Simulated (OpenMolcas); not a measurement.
# Ag³⁺ among point charges: CASSCF and CASPT2 levels and susceptibility, part 2 of 2

How does a field of 6 point charges split the states of Ag³⁺, and what χT follows?

OpenMolcas 26.06; ANO-RCC-VDZP, DKH2, active space 8 electrons in 5 orbitals (4d), orbitals: per spin and parity. Surroundings: 6 point charges of -0.8 e arranged as a tetragonal octahedron (D4h), 2.07 Å from the ion, with the axial distance 1.946 Å. Earlier steps stand in the parts before.

## (6) CASPT2: IPEA 0.25, imaginary shift 0.1 (closed shells correlated: 4s 4p)

The input, a.inp:

```
>>> COPY JOB001 $Project.JobIph
&CASPT2
Multistate=10 1 2 3 4 5 6 7 8 9 10
NoMult
Frozen=8 6
IPEA=0.25
Imaginary=0.1
MaxIter=60
WThr=0.0 0.3 0.05
PrWF=0.5
NoMix
>>> COPY JOB002 $Project.JobIph
&CASPT2
Multistate=15 1 2 3 4 5 6 7 8 9 10 11 12 13 14 15
NoMult
Frozen=8 6
IPEA=0.25
Imaginary=0.1
MaxIter=60
WThr=0.0 0.3 0.05
PrWF=0.5
NoMix
```

On the command line:

```sh
$ OMP_NUM_THREADS=1 MOLCAS_MEM=1689 MOLCAS_PROJECT=a pymolcas a.inp > a.log
```

Standard output:

```text
Orbital specifications:
      -----------------------

      Symmetry species                           1   2
                                                ag  au
      Frozen orbitals                            8   6
      Inactive orbitals                          1   3
      Active orbitals                            5   0
      Secondary orbitals                         7  13
      Deleted orbitals                           0   0
      Number of basis functions                 21  22
Type of calculation                        SS-CASPT2
      Fock operator                              state-specific
      IPEA shift                                 0.25
      Real shift                                 0.00
      Imaginary shift                            0.10
      The input orbitals will be transformed to quasi-canonical
Reference energy:       -5313.4338588183
      E2 (Non-variational):      -0.2863028512
      Shift correction:          -0.0000966005
      E2 (Variational):          -0.2863994517
      Total energy:           -5313.7202582700
      Residual norm:              0.0000001620
      Reference weight:           0.95165
      Contributions to the CASPT2 correlation energy
      Active & Virtual Only:         -0.1368517818
      One Inactive Excited:          -0.1119134736
      Two Inactive Excited:          -0.0375375958
Reference energy:       -5313.4227115862
      E2 (Non-variational):      -0.2855718721
      Shift correction:          -0.0000959742
      E2 (Variational):          -0.2856678463
      Total energy:           -5313.7083794326
      Residual norm:              0.0000002181
      Reference weight:           0.95183
      Contributions to the CASPT2 correlation energy
      Active & Virtual Only:         -0.1363505506
      One Inactive Excited:          -0.1117221239
      Two Inactive Excited:          -0.0374991976
::    CASPT2 Root  1     Total energy:  -5313.72025827
::    CASPT2 Root  2     Total energy:  -5313.70837943
::    CASPT2 Root  3     Total energy:  -5313.70907377
::    CASPT2 Root  4     Total energy:  -5313.70907377
::    CASPT2 Root  5     Total energy:  -5313.69891138
::    CASPT2 Root  6     Total energy:  -5313.69925312
::    CASPT2 Root  7     Total energy:  -5313.69925312
::    CASPT2 Root  8     Total energy:  -5313.64553327
::    CASPT2 Root  9     Total energy:  -5313.64553326
::    CASPT2 Root 10     Total energy:  -5313.63966631
Orbital specifications:
      -----------------------

      Symmetry species                           1   2
                                                ag  au
      Frozen orbitals                            8   6
      Inactive orbitals                          1   3
      Active orbitals                            5   0
      Secondary orbitals                         7  13
      Deleted orbitals                           0   0
      Number of basis functions                 21  22
Type of calculation                        SS-CASPT2
      Fock operator                              state-specific
      IPEA shift                                 0.25
      Real shift                                 0.00
      Imaginary shift                            0.10
      The input orbitals will be transformed to quasi-canonical
Reference energy:       -5313.3664207521
      E2 (Non-variational):      -0.2964827383
      Shift correction:          -0.0001065411
      E2 (Variational):          -0.2965892794
      Total energy:           -5313.6630100316
      Residual norm:              0.0000002396
      Reference weight:           0.94914
      Contributions to the CASPT2 correlation energy
      Active & Virtual Only:         -0.1410135080
      One Inactive Excited:          -0.1126725289
      Two Inactive Excited:          -0.0427967013
Reference energy:       -5313.3663205256
      E2 (Non-variational):      -0.2972267660
      Shift correction:          -0.0001082627
      E2 (Variational):          -0.2973350287
      Total energy:           -5313.6636555543
      Residual norm:              0.0000002115
      Reference weight:           0.94887
      Contributions to the CASPT2 correlation energy
      Active & Virtual Only:         -0.1414379496
      One Inactive Excited:          -0.1127415142
      Two Inactive Excited:          -0.0430473023
::    CASPT2 Root  1     Total energy:  -5313.66301003
::    CASPT2 Root  2     Total energy:  -5313.66365555
::    CASPT2 Root  3     Total energy:  -5313.65571249
::    CASPT2 Root  4     Total energy:  -5313.65449990
::    CASPT2 Root  5     Total energy:  -5313.65449991
::    CASPT2 Root  6     Total energy:  -5313.62764766
::    CASPT2 Root  7     Total energy:  -5313.62387372
::    CASPT2 Root  8     Total energy:  -5313.62387370
::    CASPT2 Root  9     Total energy:  -5313.61840851
::    CASPT2 Root 10     Total energy:  -5313.61536724
::    CASPT2 Root 11     Total energy:  -5313.61651458
::    CASPT2 Root 12     Total energy:  -5313.61241664
::    CASPT2 Root 13     Total energy:  -5313.61383695
::    CASPT2 Root 14     Total energy:  -5313.61383694
::    CASPT2 Root 15     Total energy:  -5313.50277804
```

Time for this run: 1.6 s (1 thread of Arm Neoverse V2, shared host).

SS-CASPT2: lowest energy less the reference's lowest, -0.2864 hartree; reference weights 0.945 to 0.952.

Spin-free states, with their symmetry labels:

| state | degeneracy | E (cm-1) | free-ion L (%) |
| --- | --- | --- | --- |
| 3B1 | 1 | 0 | F (100) |
| 3E | 2 | 2455 | F (100) |
| 3B2 | 1 | 2607 | F (100) |
| 3E | 2 | 4610 | F (99) |
| 3A2 | 1 | 4685 | F (100) |
| 1B1 | 1 | 12423 | D (93) |
| 1A1 | 1 | 12565 | D (89) |
| 1B2 | 1 | 14166 | D (98) |
| 1E | 2 | 14432 | D (96) |
| 3E | 2 | 16400 | P (99) |
| 3A2 | 1 | 17688 | P (100) |
| 1A1 | 1 | 20326 | G (95) |
| 1E | 2 | 21154 | G (99) |
| 1B1 | 1 | 22353 | G (93) |
| 1B2 | 1 | 22769 | G (98) |
| 1A2 | 1 | 23021 | G (100) |
| 1E | 2 | 23357 | G (97) |
| 1A1 | 1 | 23669 | G (93) |
| 1A1 | 1 | 47731 | S (99) |

With spin-orbit coupling:

```csv
E (cm-1),Degeneracy,Label,2S+1,g
0,1,B2,3,
90,2,E,3,0.00 0.00 6.10
1860,1,B1,3,
2090,1,A1,3,
2300,2,E,3,0.00 0.00 0.39
2760,1,A2,3,
3500,1,A1,3,
5270,1,B2,3,
5630,1,B1,3,
5680,2,E,3,0.00 0.00 0.85
6320,1,A2,3,
6880,2,E,3,0.00 0.00 2.86
8240,1,A1,3,
8260,1,B1,3,
8490,2,E,3,0.00 0.00 1.50
8750,1,B2,3,
14600,1,B2,3,
14740,1,B1,3,
14870,1,A1,1,
14870,2,E,3,0.00 0.00 2.24
19230,1,B1,3,
19410,1,A1,3,
19510,1,A2,3,
19980,2,E,3,0.00 0.00 2.28
```

Powder χT (cm³ K/mol): 0.08 at 2 K, 0.20 at 5 K, 0.40 at 10 K, 0.80 at 20 K, 1.77 at 50 K, 2.34 at 100 K, 2.51 at 150 K, 2.59 at 200 K, 2.65 at 250 K, 2.71 at 300 K.

## (7) The methods side by side

A. CASSCF
B. SS-CASPT2, IPEA 0.25, imaginary shift 0.1 (closed shells correlated: 4s 4p)

| method | ground state | first state of that spin (cm-1) | first gap with spin-orbit (cm-1) | χT at 300 K |
| --- | --- | --- | --- | --- |
| A | 3B1 | 3B2 2447 | 19.8 | 2.71 |
| B | 3B1 | 3E 2455 | 90.1 | 2.71 |

## (8) Results

What follows sums up all 2 parts.

```
                                            quantity                                                                        value
                                              method  SS-CASPT2, IPEA 0.25, imaginary shift 0.1 (closed shells correlated: 4s 4p)
                              spin-free ground state                                              3B1, 1-fold in its orbital part
first state of the same spin within the active space                                                              3E at 2450 cm⁻¹
                                        lowest level                                                                    1-fold B2
                                          next level                                                                    90.1 cm⁻¹
                                         χT at 300 K                                                               2.71 cm³ K/mol
                           effective moment at 300 K                                                                      4.65 μB
```

Cost by method:

| method | time of its own steps | time with the reference |
| --- | --- | --- |
| A. CASSCF | 4.4 s | 4.4 s |
| B. SS-CASPT2, IPEA 0.25, imaginary shift 0.1, +4s 4p | 1.6 s | 6 s |

Times are of one thread on a shared host.

In words: The spin-free ground state (3B1) comes to 100 % from free-ion F terms and keeps the highest spin of the shell. χT at 300 K is 2.71, against 1.00 cm³ K/mol for the spin alone, so orbital moment adds to it. The field of point charges can differ much from that of real complexes. Point charges carry no covalency, so the field is a model and not that of real ligands.
